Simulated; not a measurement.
# BaTiO3: magnetic order and moments

This session on BaTiO3 sets out to find which magnetic order is lowest.

Program: an electronic-structure code. Level of theory: DFT PBE, scalar-relativistic, plane waves, PAW for the base; runs at other levels say so in their headings and inputs. These are calculated values, not measurements.

1 further run of the same task is left out (set aside as unsound or not needed).

### 1 The system as given

It takes space group Amm2 (No. 38, orthorhombic). Conventional cell: a = 3.984 Å, b = 5.674 Å, c = 5.692 Å, α = 90.00°, β = 90.00°, γ = 90.00°. Ba (site symmetry mm2) has 12 O at 2.80 to 2.89 Å as nearest neighbours. Ti (site symmetry mm2) has 6 O at 1.95 to 2.07 Å as nearest neighbours. O (site symmetry mm2) has 2 Ti at 1.99 Å and 4 Ba at 2.80 to 2.89 Å as nearest neighbours. Around O (site symmetry m) lie 2 Ti at 1.95 to 2.07 Å and 4 Ba at 2.82 to 2.84 Å.

Coordinates:

```
CELL_PARAMETERS angstrom
3.98410 0.00000 0.00000
0.00000 2.83705 2.84580
0.00000 -2.83705 2.84580
ATOMIC_POSITIONS crystal
Ba 0.00000 0.00000 0.00000
Ti 0.50000 0.50790 0.50790
O 0.00000 0.49210 0.49210
O 0.50000 0.50251 0.99371
O 0.50000 0.99371 0.50251
```

The structure comes from the Crystallography Open Database; it is used as listed.

### 2 The base input

input.yaml reads:

```yaml
crystal:
  lattice:
    - [3.9841, 0.0, 0.0]
    - [0.0, 2.83705, 2.8458]
    - [0.0, -2.83705, 2.8458]
  atoms:
    - { symbol: Ba, position: [0.0, 0.0, 0.0] }
    - { symbol: Ti, position: [0.5, 0.5079, 0.5079] }
    - { symbol: O, position: [0.0, 0.4921, 0.4921] }
    - { symbol: O, position: [0.5, 0.50251, 0.99371] }
    - { symbol: O, position: [0.5, 0.99371, 0.50251] }
basis:
  ecutwfc: 420
kpoints:
  mp_grid: { grid: [8, 8, 8] }
hamiltonian:
  xc: pbe
scf:
  occupations: { method: gaussian, width: 0.02 }
output:
  forces: true
  stress: true
  eigenvalues: true
  populations: true
```

It was run beforehand and gave: -2031.9135 eV/atom at zero smearing, pressure 1.92 GPa, largest force 0.201 eV/Å, gap on the mesh 1.86 eV, in 6 SCF cycles and 13 s.

### 3 Start: large parallel starting moments, with U = 7 eV

input.yaml: that of step 2 with these lines changed.

```diff
@@ -7,3 +7,3 @@
     - { symbol: Ba, position: [0.0, 0.0, 0.0] }
-    - { symbol: Ti, position: [0.5, 0.5079, 0.5079] }
+    - { symbol: Ti, position: [0.5, 0.5079, 0.5079], spin: 2.5 }
     - { symbol: O, position: [0.0, 0.4921, 0.4921] }
@@ -17,4 +17,5 @@
   xc: pbe
+  hubbard: { sites: [{ species: Ti, l: d, u_eff: 7.0 }] }
 scf:
-  occupations: { method: gaussian, width: 0.02 }
+  occupations: { method: gaussian, width: 0.05 }
 output:
@@ -24 +25,3 @@
   populations: true
+magnetization:
+  spin_polarized: true
```

Launch:

```
dft run input.yaml --threads 1 --pin off --max-ram 2560MiB --backend cpu --events-out ev --progress --plain --runs-dir out
```

Log, cut to the lines that bear on the results:

```text
Warning: where an SCF of this run starts from atoms to list the orders of its open shells, Ti (site 1, from 0) starts with 2.00 μB on its 3d shell, in the place of the 2.50 μB that the deck gives it: its open shells can hold no more by Hund's first rule. To start from spheres of the given [...]
Warning: RAYON_NUM_THREADS=1 ignored (pool sized by the plan → 1); use --threads N
Ba: projections on atomic orbitals take those of the free atom [Kr 4d10] 5s2 5p6 6s2, of charge +0.00 (hamiltonian.pseudopotentials.projection_atoms); the dataset's partial waves leave at most 9.7e-6 of an orbital's norm unspanned inside its sphere
Ti: projections on atomic orbitals take those of the free atom [Ne] 3s2 3p6 3d2 4s2, of charge +0.00 (hamiltonian.pseudopotentials.projection_atoms); the dataset's partial waves leave at most 4.1e-7 of an orbital's norm unspanned inside its sphere
O: projections on atomic orbitals take those of the free atom [He] 2s2 2p4, of charge +0.00 (hamiltonian.pseudopotentials.projection_atoms); the dataset's partial waves leave at most 1.9e-8 of an orbital's norm unspanned inside its sphere
[...]
Pseudopotentials: kind: paw
Pseudopotential: Ba, paw, valence charge 10, recommended cutoff 420 eV (normal), Ba.paw
Pseudopotential: Ti, paw, valence charge 12, recommended cutoff 420 eV (normal), Ti.paw
Pseudopotential: O, paw, valence charge 6, recommended cutoff 420 eV (normal), O.paw
Functional definition: PBE
[...]
Crystal: 5 atoms, lattice volume = 64.333 Å³
Basis set: ecut = 420 eV, 1249 PW (Γ), exchange–correlation on 54×54×54 points (8 copies of the dense FFT grid, shifted against one another)
[...]
WARN: the starting moments were not kept: the SCF closed with an absolute magnetisation of 3.4e-6 μB, where they sum to 2.5 μB in size (1 site). That is at most 0.1 of that sum. Measured as dr2_m measures the in/out step, that magnetisation stands 4.1e-12 eV from none, at or under the [...]
SCF converged after 18 iterations
Magnetization: 0.0000 μB (20.0000 up, 20.0000 down)
Absolute magnetization: 0.0000 μB (∫|ρ↑−ρ↓|, with the PAW one-centre terms)
Spin contamination: 0.0000 ħ² per cell (⟨S²⟩ above its minimum at these occupations)
Per-site moments (μB) at R_I (Å): [(-1.0081746826116212e-9, 1.1553449985), (9.863842085246887e-7, 0.8052931492784361), (-1.764529635036623e-7, 0.8225574902691973), (-3.3500635955613966e-7, 0.8052931492784361), (-3.3500635963829794e-7, 0.8052931492784361)]
Free energy (F): -10153.658798 eV
[...]
E sigma→0 (E₀):  -10153.658798 eV
Fermi energy:    11.953217 eV
[...]
--- Forces (eV/Å), atoms counted from 1 ---
  atom   1  Ba    -0.00000000     0.00000000     0.10638042
  atom   2  Ti    -0.00000000     0.00000000    -0.15571283
  atom   3  O     -0.00000000     0.00000000     0.11678838
  atom   4  O     -0.00000000    -0.10621954    -0.03373037
  atom   5  O     -0.00000000     0.10621954    -0.03373037
[...]
--- Stress (GPa, compression-positive) ---
        5.057323       0.000000       0.000000
        0.000000       4.355069      -0.000000
        0.000000      -0.000000       3.654218
  P = ⅓ Tr σ = 4.3555 GPa (43.555 kbar)
--- Band table (eV; the first three rows and the last of 210) ---
[... band rows left out ...]
[...]
Occupation matrices written to <dir>
--- Löwdin populations: 5 sites ---
  site symbol       q [e]    m [muB]
     0     Ba      8.2354    -0.0000
     1     Ti     10.4816     0.0000
     2      O      6.9578    -0.0000
     3      O      6.9641    -0.0000
     4      O      6.9641    -0.0000
  spilling = 0.009925 (of n_electrons = 40.000000)
```

Wall time 1.9 min (1 thread of Intel Xeon Platinum 8488C (Sapphire Rapids), shared host); peak memory 1.2 GiB.

Read-out: -2030.7318 eV/atom at zero smearing, pressure 4.36 GPa, largest force 0.156 eV/Å and a gap of 2.75 eV on the mesh. The moments have vanished. The log warns that the starting moments were lost.

### 4 Magnetic start with r2SCAN: no spin polarisation

input.yaml reads:

```yaml
crystal:
  lattice:
    - [3.9841, 0.0, 0.0]
    - [0.0, 2.83705, 2.8458]
    - [0.0, -2.83705, 2.8458]
  atoms:
    - { symbol: Ba, position: [0.0, 0.0, 0.0] }
    - { symbol: Ti, position: [0.5, 0.5079, 0.5079] }
    - { symbol: O, position: [0.0, 0.4921, 0.4921] }
    - { symbol: O, position: [0.5, 0.50251, 0.99371] }
    - { symbol: O, position: [0.5, 0.99371, 0.50251] }
basis:
  ecutwfc: 500
kpoints:
  mp_grid: { grid: [8, 8, 8] }
hamiltonian:
  xc: r2scan
scf:
  occupations: { method: gaussian, width: 0.02 }
output:
  forces: true
  stress: true
  eigenvalues: true
  write_density: true
  write_potential: true
  elf: true
  volumetric_format: npy
```

Launch:

```
dft run input.yaml --threads 1 --pin off --max-ram 2560MiB --backend cpu --events-out ev --progress --plain --runs-dir out
```

Log, cut to the lines that bear on the results:

```text
Warning: RAYON_NUM_THREADS=1 ignored (pool sized by the plan → 1); use --threads N
[...]
[... 1 set-up line as earlier in the session ...]
Pseudopotential: Ba, paw, valence charge 10, recommended cutoff 500 eV (meta_gga), Ba.paw
Pseudopotential: Ti, paw, valence charge 12, recommended cutoff 500 eV (meta_gga), Ti.paw
Pseudopotential: O, paw, valence charge 6, recommended cutoff 500 eV (meta_gga), O.paw
Functional definition: r2SCAN
[...]
Crystal: 5 atoms, lattice volume = 64.333 Å³
Basis set: ecut = 500 eV, 1639 PW (Γ), exchange–correlation on 120×120×120 points (64 copies of the dense FFT grid, shifted against one another)
Bands: 25, of which v1, the nominal top of the filled ones, is band 20 counted from 1 (19 counted from 0)
Symmetry: 4 space group operations
Space group: Amm2 (ITA 38), of the structure as read, at distance tolerance 4.0e-5 Å
k-points: 105 of 512 (time reversal used)
[...]
SCF iter   1: F=—  HF=-10183.700139 eV  |F-HF|=—  |Δ(HF+E_count)|=         —  Δρ=2.18e-2  dr2=3.84e-1  dr2_τ=2.39e-1  ethr=1.77e-3  ⟨swp⟩=6.3  Hψ=13374  notcnv=0
[...]
SCF iter   8: F=-10183.795084 eV  HF=-10183.795084 eV  |F-HF|=2.67e-8  |Δ(HF+E_count)|=   1.88e-7  Δρ=7.94e-6  dr2=4.11e-8  dr2_τ=4.60e-9  ethr=2.50e-10  ⟨swp⟩=11.6  Hψ=19960  notcnv=0
[...]
SCF converged after 8 iterations
Free energy (F): -10183.795084 eV
[...]
E sigma→0 (E₀):  -10183.795084 eV
Fermi energy:    11.049117 eV
[...]
--- Forces (eV/Å), atoms counted from 1 ---
  atom   1  Ba    -0.00000000     0.00000000     0.09232195
  atom   2  Ti    -0.00000000     0.00000000     0.22127021
  atom   3  O     -0.00000000     0.00000000     0.12151398
  atom   4  O     -0.00000000     0.04031874    -0.21751922
  atom   5  O     -0.00000000    -0.04031874    -0.21751922
[...]
--- Stress (GPa, compression-positive) ---
       -0.597816       0.000000       0.000000
        0.000000      -1.289549      -0.000000
        0.000000      -0.000000      -2.034880
  P = ⅓ Tr σ = -1.3074 GPa (-13.074 kbar)
--- Band table (eV; the first three rows and the last of 105) ---
[... band rows left out ...]
[...]
```

Wall time 27 s (1 thread of Intel Xeon Platinum 8488C (Sapphire Rapids), shared host); peak memory 0.59 GiB.

The maps below are laid out on this run's own conventional cell (a, b, c = 3.984, 5.674, 5.692 Å).

Density in a lattice plane of the grid's cell (edges 3.98 and 5.69 Å, at 0.000 of the third edge), which holds Ba and Ti and O.

Ten even steps from '0' (0.04 e/Å³) to '9' (9.88 e/Å³):
```
0011000000000110
1110000000000011
1100000000000001
0000000000000000
0000000000000000
0000000000000000
0000000010000000
1100001343100001
5420014797410024
7631015999510136
6520013686310025
2210001232100012
0000000000000000
0000000000000000
0000000000000000
0000000000000000
1100000000000001
1110000000000011
0011000000000110
0011000000000110
```
Columns run along the first of these edges and rows up along the second, over one cell in 16 and 20 even steps from the bottom left corner. Atoms in the plane (fractional): Ba at (0.00, 0.00), Ti at (0.50, 0.51), O at (0.00, 0.49).

ELF in the same plane.

Values, 12 rows by 8 columns:
```
0.41 0.78 0.78 0.08 0.02 0.08 0.78 0.78
0.87 0.80 0.22 0.04 0.05 0.04 0.22 0.80
0.17 0.10 0.04 0.06 0.07 0.06 0.04 0.10
0.54 0.38 0.06 0.06 0.15 0.06 0.06 0.38
0.79 0.79 0.13 0.55 0.53 0.55 0.13 0.79
0.23 0.78 0.19 0.60 0.00 0.60 0.19 0.78
0.74 0.81 0.19 0.47 0.61 0.47 0.19 0.81
0.67 0.51 0.09 0.04 0.08 0.04 0.09 0.51
0.15 0.09 0.03 0.05 0.06 0.05 0.03 0.09
0.87 0.80 0.23 0.04 0.04 0.04 0.23 0.80
0.40 0.78 0.79 0.09 0.02 0.09 0.79 0.78
0.04 0.45 0.86 0.19 0.01 0.19 0.86 0.45
```
Columns run along the first of these edges and rows up along the second, over one cell in 8 and 12 even steps from the bottom left corner. Atoms in the plane (fractional): Ba at (0.00, 0.00), Ti at (0.50, 0.51), O at (0.00, 0.49).

Both are smooth fields of the valence electrons: close to the nuclei they are not physical.

The highest ELF values outside the cores: 0.83 in the shell around O, 0.6 Å from O.

Read-out: -2036.7590 eV/atom at zero smearing, pressure -1.31 GPa, largest force 0.221 eV/Å and a gap of 2.20 eV on the mesh.

### 5 Start: large parallel starting moments, with r2SCAN

input.yaml: that of step 4 with these lines changed.

```diff
@@ -7,3 +7,3 @@
     - { symbol: Ba, position: [0.0, 0.0, 0.0] }
-    - { symbol: Ti, position: [0.5, 0.5079, 0.5079] }
+    - { symbol: Ti, position: [0.5, 0.5079, 0.5079], spin: 2.5 }
     - { symbol: O, position: [0.0, 0.4921, 0.4921] }
@@ -23,5 +23,4 @@
   eigenvalues: true
-  write_density: true
-  write_potential: true
-  elf: true
-  volumetric_format: npy
+  populations: true
+magnetization:
+  spin_polarized: true
```

Launch:

```
dft run input.yaml --threads 1 --pin off --max-ram 2560MiB --backend cpu --events-out ev --progress --plain --runs-dir out
```

Log, cut to the lines that bear on the results:

```text
Warning: where an SCF of this run starts from atoms to list the orders of its open shells, Ti (site 1, from 0) starts with 2.00 μB on its 3d shell, in the place of the 2.50 μB that the deck gives it: its open shells can hold no more by Hund's first rule. To start from spheres of the given [...]
Warning: RAYON_NUM_THREADS=1 ignored (pool sized by the plan → 1); use --threads N
[...]
[... 5 set-up lines as earlier in the session ...]
[...]
Crystal: 5 atoms, lattice volume = 64.333 Å³
Basis set: ecut = 500 eV, 1639 PW (Γ), exchange–correlation on 120×120×120 points (64 copies of the dense FFT grid, shifted against one another)
Bands: 27, of which v1, the nominal top of the filled ones, is band 20 counted from 1 (19 counted from 0)
[... 2 set-up lines as earlier in the session ...]
[...]
WARN: the starting moments were not kept: the SCF closed with an absolute magnetisation of 5.0e-6 μB, where they sum to 2.5 μB in size (1 site). That is at most 0.1 of that sum. Measured as dr2_m measures the in/out step, that magnetisation stands 6.1e-12 eV from none, at or under the [...]
Spin contamination: 0.0000 ħ² per cell (⟨S²⟩ above its minimum at these occupations)
Per-site moments (μB) at R_I (Å): [(-2.3915642921694047e-8, 1.1553449985), (1.501185767540547e-6, 0.8052931492784361), (-6.677951630623856e-7, 0.8225574902691973), (-8.409465669513794e-7, 0.8052931492784361), (-8.409465668471619e-7, 0.8052931492784361)]
Free energy (F): -10183.795084 eV
[...]
E sigma→0 (E₀):  -10183.795084 eV
Fermi energy:    11.049117 eV
[...]
--- Forces (eV/Å), atoms counted from 1 ---
  atom   1  Ba    -0.00000000     0.00000000     0.09233568
  atom   2  Ti    -0.00000000     0.00000000     0.22120894
  atom   3  O     -0.00000000     0.00000000     0.12152706
  atom   4  O     -0.00000000     0.04030055    -0.21749251
  atom   5  O     -0.00000000    -0.04030055    -0.21749251
[...]
--- Stress (GPa, compression-positive) ---
       -0.598179       0.000000       0.000000
        0.000000      -1.289878      -0.000000
        0.000000      -0.000000      -2.035205
  P = ⅓ Tr σ = -1.3078 GPa (-13.078 kbar)
--- Band table (eV; the first three rows and the last of 210) ---
[... band rows left out ...]
[...]
--- Löwdin populations: 5 sites ---
  site symbol       q [e]    m [muB]
     0     Ba      8.2173     0.0000
     1     Ti     10.6847     0.0000
     2      O      6.9144    -0.0000
     3      O      6.9212    -0.0000
     4      O      6.9212    -0.0000
  spilling = 0.008530 (of n_electrons = 40.000000)
```

Run time: 78 s. Hardware: 1 thread of Intel Xeon Platinum 8488C (Sapphire Rapids), shared host; peak memory 0.76 GiB.

Read-out: -2036.7590 eV/atom at zero smearing, pressure -1.31 GPa, largest force 0.221 eV/Å and a gap of 2.20 eV on the mesh. The moments have vanished. The log warns that the starting moments were lost; that the state wasn't tested for a lower one.

### 6 Which state is lowest with r2SCAN

All runs keep the base geometry. Energies are extrapolated to zero smearing. Site moments are spin moments in atom-centred spheres that scale with the neighbour distance.

| start | ends | energy above the lowest (meV/atom) | site moments (μB) | gap on the mesh (eV) | pressure (GPa) | CPU time |
| --- | --- | --- | --- | --- | --- | --- |
| no spin | non-magnetic (imposed) | 0.00 | none | 2.20 | -1.3 | 27 s |
| large parallel starting moments | non-magnetic | 0.00 | none over 0.05 | 2.20 | -1.3 | 78 s |

### 7 Summary of results

```
                                     quantity                                                    value
large parallel starting moments with U = 7 eV  pressure 4.4 GPa, gap on the mesh 2.75 eV, moments lost
                   magnetic state with r2SCAN                non-magnetic from all starts in the table
```

In words: All starts in the table with r2SCAN end without moments: as far as tried, the cell is non-magnetic at this level.
